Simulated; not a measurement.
# NiRh (R-3m): a series of runs

The runs below take NiRh through single point, equation of state, with r2SCAN.

All numbers are computed with an electronic-structure code; they aren't measurements. Logs are shortened: lines on timing, memory, paths and dates and some standing lists are left out, and cuts for length are marked.

## Step 1: The crystal as given

It takes space group R-3m (No. 166, trigonal). The conventional cell has a = 2.628 Å, b = 2.628 Å, c = 12.335 Å, α = 90.00°, β = 90.00°, γ = 120.00°. Around Rh (site symmetry -3m) lie 6 Ni at 2.56 Å and 6 Rh at 2.63 Å. Ni (site symmetry -3m) has 6 Rh at 2.56 Å and 6 Ni at 2.63 Å as nearest neighbours.

The cell comes from a database or a generator and needn't be the stable form of this composition.

## Step 2: Single point, r2SCAN, collinear spin, ferromagnetic start, 11.56 Å³/atom (volume scaled by 0.94)

Input file input.yaml:

```yaml
crystal:
  lattice:
    - [1.2873018669, 0.7432240795, 4.027770487]
    - [-1.2873018669, 0.7432240795, 4.027770487]
    - [0.0, -1.4864481588, 4.027770487]
  atoms:
    - { symbol: Rh, position: [0.5, 0.5, 0.5], spin: 0.6 }
    - { symbol: Ni, position: [0.0, 0.0, 0.0], spin: 1.0 }
hamiltonian:
  xc: r2scan
  pseudopotentials: { kind: paw }
magnetization:
  spin_polarized: true
kpoints:
  mp_grid: { grid: [12, 12, 12] }
scf:
  occupations: { method: fermi_dirac, width: 0.05 }
output:
  forces: true
  stress: true
  eigenvalues: true
```

Potentials or basis: built-in PAW.

On the command line:

```sh
dft run input.yaml --threads 2 --pin off --max-ram 5632MiB --backend cpu --events-out ev --progress --plain --runs-dir out
```

Standard output:

```text
Warning: RAYON_NUM_THREADS=2 ignored (pool sized by the plan → 2); use --threads N
basis.fft_grid_basis auto: the FFT boxes are laid along the combinations [[1, 0, -1], [0, 1, -1], [0, 0, 1]] of the cell's own vectors, 2.575, 2.575 and 4.293 Å long. The dense box has 20×20×32 points. Along the cell's own vectors, as sized, it would have 32×32×32, 2.56 times as many. Of the 12 symmetry operations that the crystal satisfies within crystal.symmetry.tolerance (time reversal apart; of a slab, those that keep its plane) the dense box along the cell's own vectors carries 12, and the one as laid loses 8 of those. basis.fft_grid_basis: typed keeps the cell's own vectors: state it where this run's energies or levels are differenced outside the engine with another run's, or held beside a run that keeps those vectors.
Engine: dft, x86_64-unknown-linux-gnu
Pseudopotentials: kind: paw
Pseudopotential: Rh, paw, valence charge 17, recommended cutoff 500 eV (meta_gga), Rh.paw
Pseudopotential: Ni, paw, valence charge 18, recommended cutoff 500 eV (meta_gga), Ni.paw
Functional definition: r2SCAN
  parameter k0 = 0.174
  parameter k1 = 0.065
  parameter a1 = 4.9479
  exchange = r2scan_x(k0 = k0, k1 = k1, a1 = a1)
  correlation = r2scan_c
Crystal: 2 atoms, lattice volume = 23.122 Å³
Basis set: ecut = 500 eV, 579 PW (Γ), FFT grids on a1−a3, a2−a3, a3, exchange–correlation on 80×80×128 points (64 copies of the dense FFT grid, shifted against one another)
Bands: 23, of which v1, the nominal top of the filled ones, is band 18 counted from 1 (17 counted from 0)
Symmetry: 12 space group operations
Space group: R-3m (ITA 166), of the structure as read, at distance tolerance 2.8e-5 Å
Magnetic group: BNS 166.97 (UNI 1327), of the structure as read, at distance tolerance 2.8e-5 Å
k-points: 189 of 1728
Non-local potential: Rh, projectors of the file, l = 0: 3, l = 1: 2, l = 2: 2, l = 3: 1
Non-local potential: Ni, projectors of the file, l = 0: 3, l = 1: 2, l = 2: 3, l = 3: 1
PAW form: soft (Blöchl's): semilocal exchange-correlation on the pseudo side does not see the compensation charge
PAW frozen core: Rh, regenerated for the run's functional (the file was generated under x = pbe(κ = 0.804, μ = 0.2195149727645171), c = pbe(β = 0.06672455060314922))
PAW frozen core: Ni, regenerated for the run's functional (the file was generated under x = pbe(κ = 0.804, μ = 0.2195149727645171), c = pbe(β = 0.06672455060314922))
PAW one-centre angular grid: Rh, 590 points (default); XC on 160 Gauss nodes
PAW one-centre angular grid: Ni, 590 points (default); XC on 160 Gauss nodes
Initial density: superposition of atomic densities (chi_scale 0.1, normalization cell)
Starting moments: Σ|m| = 1.6 μB on 2 of 2 sites
Initial wavefunctions: pseudopotential atomic-orbital guess
Functional: x = r2scan, c = r2scan; τ floored in thin density (d = 2e-4 eV/Å³)
SCF iter   1: F=—  HF=-12259.825730 eV  |F-HF|=—  |Δ(HF+E_count)|=         —  Δρ=5.61e-2 (↑5.01e-2 ↓5.61e-2)  dr2=2.82e0  dr2_τ=2.36e-2  dr2_m=5.14e-2  M=1.425 μB ∫|m|=1.487 μB  β_m=1.00  ethr=3.10e-3  ⟨swp⟩=5.2  Hψ=34212  notcnv=0
Mixer restart at iter 1: flushing history
preconditioner: auto → none  [metal: Δε(μ)=0.004 eV  Ē_g=11.163 eV  σ=0.050 eV  W_gap=0.02  n_scr=8 (ndim 8)  ℏωp=33.7 eV  f_vac=0.000  D(μ)=2.87/eV (n_scr^D=36)  sad-step TF]
SCF iter   2: F=—  HF=-12259.648132 eV  |F-HF|=—  |Δ(HF+E_count)|=   1.78e-1  Δρ=3.97e-2 (↑3.41e-2 ↓3.97e-2)  dr2=1.61e0  dr2_τ=7.44e-3  dr2_m=3.96e-3  M=1.372 μB ∫|m|=1.503 μB  β_m=1.00  ethr=3.10e-3  ⟨swp⟩=2.0  Hψ=13393  notcnv=0  defer=149  κ⁻¹=1.0e0(r=1)
SCF iter   3: F=—  HF=-12260.295392 eV  |F-HF|=—  |Δ(HF+E_count)|=   6.47e-1  Δρ=4.18e-2 (↑1.67e-2 ↓4.18e-2)  dr2=5.79e-1  dr2_τ=1.00e-2  dr2_m=4.82e-2  M=1.476 μB ∫|m|=1.649 μB  β_m=1.00  ethr=3.10e-3  ⟨swp⟩=3.1  Hψ=15915  notcnv=0  defer=149  κ⁻¹=1.3e-1(r=2)
SCF iter   4: F=—  HF=-12260.194054 eV  |F-HF|=—  |Δ(HF+E_count)|=   1.01e-1  Δρ=1.05e-2 (↑7.54e-3 ↓1.05e-2)  dr2=3.22e-2  dr2_τ=5.89e-4  dr2_m=1.41e-3  M=1.435 μB ∫|m|=1.610 μB  β_m=1.00  ethr=1.65e-3  ⟨swp⟩=2.1  Hψ=13434  notcnv=0  defer=142  κ⁻¹=4.8e-3(r=3)
SCF iter   5: F=—  HF=-12260.286429 eV  |F-HF|=—  |Δ(HF+E_count)|=         —  Δρ=8.62e-3 (↑8.62e-3 ↓7.91e-3)  dr2=2.18e-2  dr2_τ=5.56e-4  dr2_m=3.58e-3  M=1.520 μB ∫|m|=1.696 μB  β_m=1.00  ethr=9.21e-5  ⟨swp⟩=2.0  Hψ=10370  notcnv=0  defer=142
Mixer restart at iter 5: flushing history
SCF iter   6: F=—  HF=-12260.332385 eV  |F-HF|=—  |Δ(HF+E_count)|=   4.60e-2  Δρ=5.11e-3 (↑5.11e-3 ↓4.48e-3)  dr2=4.45e-3  dr2_τ=2.77e-4  dr2_m=1.86e-3  M=1.563 μB ∫|m|=1.748 μB  β_m=1.00  ethr=6.23e-5  ⟨swp⟩=2.1  Hψ=12921  notcnv=0  defer=142  κ⁻¹=1.0e0(r=1)
SCF iter   7: F=—  HF=-12260.345694 eV  |F-HF|=—  |Δ(HF+E_count)|=   1.33e-2  Δρ=5.68e-3 (↑3.20e-3 ↓5.68e-3)  dr2=9.14e-3  dr2_τ=7.79e-5  dr2_m=6.18e-4  M=1.557 μB ∫|m|=1.749 μB  β_m=1.00  ethr=1.27e-5  ⟨swp⟩=1.8  Hψ=12505  notcnv=0  defer=142  κ⁻¹=8.9e-2(r=2)
SCF iter   8: F=—  HF=-12260.371546 eV  |F-HF|=—  |Δ(HF+E_count)|=   2.59e-2  Δρ=3.37e-3 (↑1.46e-3 ↓3.37e-3)  dr2=2.79e-3  dr2_τ=1.95e-5  dr2_m=3.49e-4  M=1.568 μB ∫|m|=1.768 μB  β_m=1.00  ethr=1.27e-5  ⟨swp⟩=2.0  Hψ=16746  notcnv=0  defer=151  κ⁻¹=2.9e-3(r=3)
SCF iter   9: F=—  HF=-12260.381133 eV  |F-HF|=—  |Δ(HF+E_count)|=   9.59e-3  Δρ=1.14e-3 (↑5.77e-4 ↓1.14e-3)  dr2=2.52e-4  dr2_τ=4.83e-6  dr2_m=6.73e-5  M=1.559 μB ∫|m|=1.762 μB  β_m=1.00  ethr=7.96e-6  ⟨swp⟩=2.0  Hψ=17884  notcnv=0  defer=154  κ⁻¹=1.0e-3(r=4)
SCF iter  10: F=—  HF=-12260.381795 eV  |F-HF|=—  |Δ(HF+E_count)|=   6.62e-4  Δρ=6.49e-4 (↑2.92e-4 ↓6.49e-4)  dr2=9.12e-5  dr2_τ=9.05e-7  dr2_m=1.44e-5  M=1.548 μB ∫|m|=1.750 μB  β_m=1.00  ethr=7.19e-7  ⟨swp⟩=2.4  Hψ=15427  notcnv=0  defer=154  κ⁻¹=1.4e-4(r=5)
SCF iter  11: F=—  HF=-12260.381935 eV  |F-HF|=—  |Δ(HF+E_count)|=   1.40e-4  Δρ=1.53e-4 (↑1.22e-4 ↓1.53e-4)  dr2=2.29e-6  dr2_τ=1.80e-7  dr2_m=1.42e-6  M=1.547 μB ∫|m|=1.747 μB  β_m=1.00  ethr=2.61e-7  ⟨swp⟩=2.0  Hψ=14031  notcnv=0  defer=154  κ⁻¹=2.7e-5(r=6)
SCF iter  12: F=—  HF=-12260.381980 eV  |F-HF|=—  |Δ(HF+E_count)|=   4.51e-5  Δρ=8.72e-5 (↑5.40e-5 ↓8.72e-5)  dr2=1.21e-6  dr2_τ=1.25e-8  dr2_m=2.19e-7  M=1.548 μB ∫|m|=1.749 μB  β_m=1.00  ethr=6.55e-9  ⟨swp⟩=2.3  Hψ=15517  notcnv=0  defer=154  κ⁻¹=7.8e-6(r=7)
SCF iter  13: F=—  HF=-12260.381989 eV  |F-HF|=—  |Δ(HF+E_count)|=   8.85e-6  Δρ=3.88e-5 (↑3.88e-5 ↓3.69e-5)  dr2=1.67e-7  dr2_τ=5.17e-9  dr2_m=6.95e-8  M=1.548 μB ∫|m|=1.748 μB  β_m=1.00  ethr=3.47e-9  ⟨swp⟩=2.0  Hψ=15383  notcnv=0  defer=154  κ⁻¹=1.4e-6(r=8)
SCF iter  14: F=—  HF=-12260.381991 eV  |F-HF|=—  |Δ(HF+E_count)|=   2.03e-6  Δρ=2.36e-5 (↑2.09e-5 ↓2.36e-5)  dr2=4.51e-8  dr2_τ=1.70e-9  dr2_m=2.41e-8  M=1.547 μB ∫|m|=1.747 μB  β_m=1.00  ethr=4.76e-10  ⟨swp⟩=2.0  Hψ=15399  notcnv=0  defer=154  κ⁻¹=7.9e-7(r=8)
SCF iter  15: F=—  HF=-12260.381992 eV  |F-HF|=—  |Δ(HF+E_count)|=   7.69e-7  Δρ=1.19e-5 (↑9.73e-6 ↓1.19e-5)  dr2=2.23e-8  dr2_τ=4.72e-10  dr2_m=2.19e-9  M=1.547 μB ∫|m|=1.747 μB  β_m=1.00  ethr=1.29e-10  ⟨swp⟩=2.0  Hψ=15432  notcnv=0  defer=154  κ⁻¹=1.0e-6(r=8)
SCF iter  16: F=—  HF=-12260.381992 eV  |F-HF|=—  |Δ(HF+E_count)|=   1.48e-7  Δρ=4.47e-6 (↑3.56e-6 ↓4.47e-6)  dr2=2.19e-9  dr2_τ=5.24e-11  dr2_m=2.50e-10  M=1.547 μB ∫|m|=1.747 μB  β_m=1.00  ethr=6.37e-11  ⟨swp⟩=2.0  Hψ=15407  notcnv=0  defer=154  κ⁻¹=1.0e-6(r=8)
SCF iter  17: F=-12260.381992 eV  HF=-12260.381992 eV  |F-HF|=4.49e-9  |Δ(HF+E_count)|=   6.54e-9  Δρ=2.93e-6 (↑1.85e-6 ↓2.93e-6)  dr2=1.60e-9  dr2_τ=2.00e-11  dr2_m=1.39e-10  M=1.547 μB ∫|m|=1.747 μB  ethr=6.25e-12  ⟨swp⟩=4.1  Hψ=29308  notcnv=0
SCF 1 converged in 17 iterations: F = -12260.381992 eV  dr2 = 1.60e-9
this state was not tested for a lower state beside it, because the mixer in use, unlike msr1, does not test its closes by its own steps (another_mixer; see scf.mixing.algorithm and scf.lower_state_search)
SCF converged after 17 iterations
Magnetization: 1.5468 μB (18.2734 up, 16.7266 down)
Absolute magnetization: 1.7481 μB (∫|ρ↑−ρ↓|, with the PAW one-centre terms)
Spin contamination: 0.0296 ħ² per cell (⟨S²⟩ above its minimum at these occupations)
Per-site moments (μB) at R_I (Å): [(0.6561011445231278, 1.0325083392662586), (0.9640096749630358, 1.0325083392662586)]
Free energy (F): -12260.381992 eV
Harris-Foulkes:  -12260.381992 eV  (|F-HF|=4.49e-9)
Internal energy: -12260.365303 eV  (E = F + TS)
E sigma→0 (E₀):  -12260.373647 eV
Entropy (-TS):   -0.016689 eV (-8.344 meV/atom)
Fermi energy:    22.016685 eV
--- Per-component energies (eV) ---
  E_band       = -349.711641
  E_kinetic    = 859.189949
  E_local      = -4905.609466  (includes V_loc(G=0)·N_el)
  E_nonlocal   = 996.862123
  E_hartree    = 1969.535350
  E_xc         = -297.187777
  E_vxc        = -433.501392  (∫ρ·V_xc dr)
  E_paw        = -5248.955275  (= ΣΔE_a)
  E_vpaw       = -835.792460  (= ΣTr[D̂ρ^β])
  E_aug_tail   = 0.000816  (compensation charges beyond the density's cutoff)
  E_vtau       = 30.068523  (kinetic-family band-sum trace: ∫τ·v_τ [+ j·A + Jᵃ·Aᵃ] dr)
  E_ewald      = -5633.530994
  E_core_change = -0.670028  (= ΣΔE_core)
  E_smearing   = -0.016689  (= −TS)
  E_closure    = 0.000000  (closes the sum)
  Σ components = -12260.381992   (vs F -12260.381992, Δ=0.00e0)
--- Forces (eV/Å), atoms counted from 1 ---
  atom   1  Rh     0.00000000     0.00000000     0.00000000
  atom   2  Ni     0.00000000    -0.00000000    -0.00000000
  max |Σ_I F_I| component: 1.68e-28 eV/Å
--- Stress (GPa, compression-positive) ---
       19.566362       0.000000       0.000000
        0.000000      19.566362       0.000000
        0.000000       0.000000      26.725435
  P = ⅓ Tr σ = 21.9527 GPa (219.527 kbar)
--- Band table (eV; the first three rows and the last of 378) ---
  k-point 0 ↑: bands = ["-85.9425", "-59.4187", "-44.9991", "-44.7086", "-44.7086", "-26.4988", "-26.0597", "-26.0597", "12.8680", "15.4733", "18.2264", "18.2264", "18.7230", "18.7230", "18.8834", "20.3214", "20.3214", "21.8855", "21.8855", "22.8064", "30.8337", "39.2825", "42.5269"]
  k-point 1 ↑: bands = ["-85.9416", "-59.4094", "-44.9980", "-44.7162", "-44.7105", "-26.4904", "-26.1226", "-26.0744", "13.1338", "15.6822", "18.0852", "18.3906", "18.6028", "18.8096", "18.9438", "20.2054", "20.3675", "20.7745", "21.8016", "24.1433", "30.8963", "39.6372", "42.1670"]
  k-point 2 ↑: bands = ["-85.9391", "-59.3837", "-44.9950", "-44.7372", "-44.7157", "-26.4674", "-26.2926", "-26.1144", "13.8772", "16.2069", "17.7677", "18.2395", "18.7396", "19.1115", "19.1308", "19.5454", "20.0953", "20.5465", "21.5713", "25.8839", "31.1716", "38.6674", "41.1883"]
  k-point 188 ↓: bands = ["-84.3288", "-58.7009", "-43.3448", "-43.1568", "-43.1568", "-25.6769", "-25.3361", "-25.3361", "15.0430", "15.1746", "18.7192", "19.2737", "19.2737", "20.0263", "20.4405", "20.4405", "21.2198", "21.2198", "21.9111", "21.9111", "37.4022", "39.9596", "41.4851"]
```

Run time: 16 s. Hardware: 2 threads of Intel Xeon 6975P-C (Granite Rapids), shared host; peak memory 0.6 GiB.

Results:

- Free energy: -12260.3820 eV
- Pressure: 22.0 GPa
- Band gap on the k mesh: none (metal or under the smearing width)
- Net moment: 1.55 μB per cell
- Absolute moment: 1.75 μB per cell
- Site moments: Rh +0.66; Ni +0.96 μB

Caveat: the magnetic or orbital state may not be the lowest; the PAW data sets come from PBE, with cores solved anew for the run's functional, which leaves a small shift of forces and pressure.

(Part 1 of 2 ends here.)
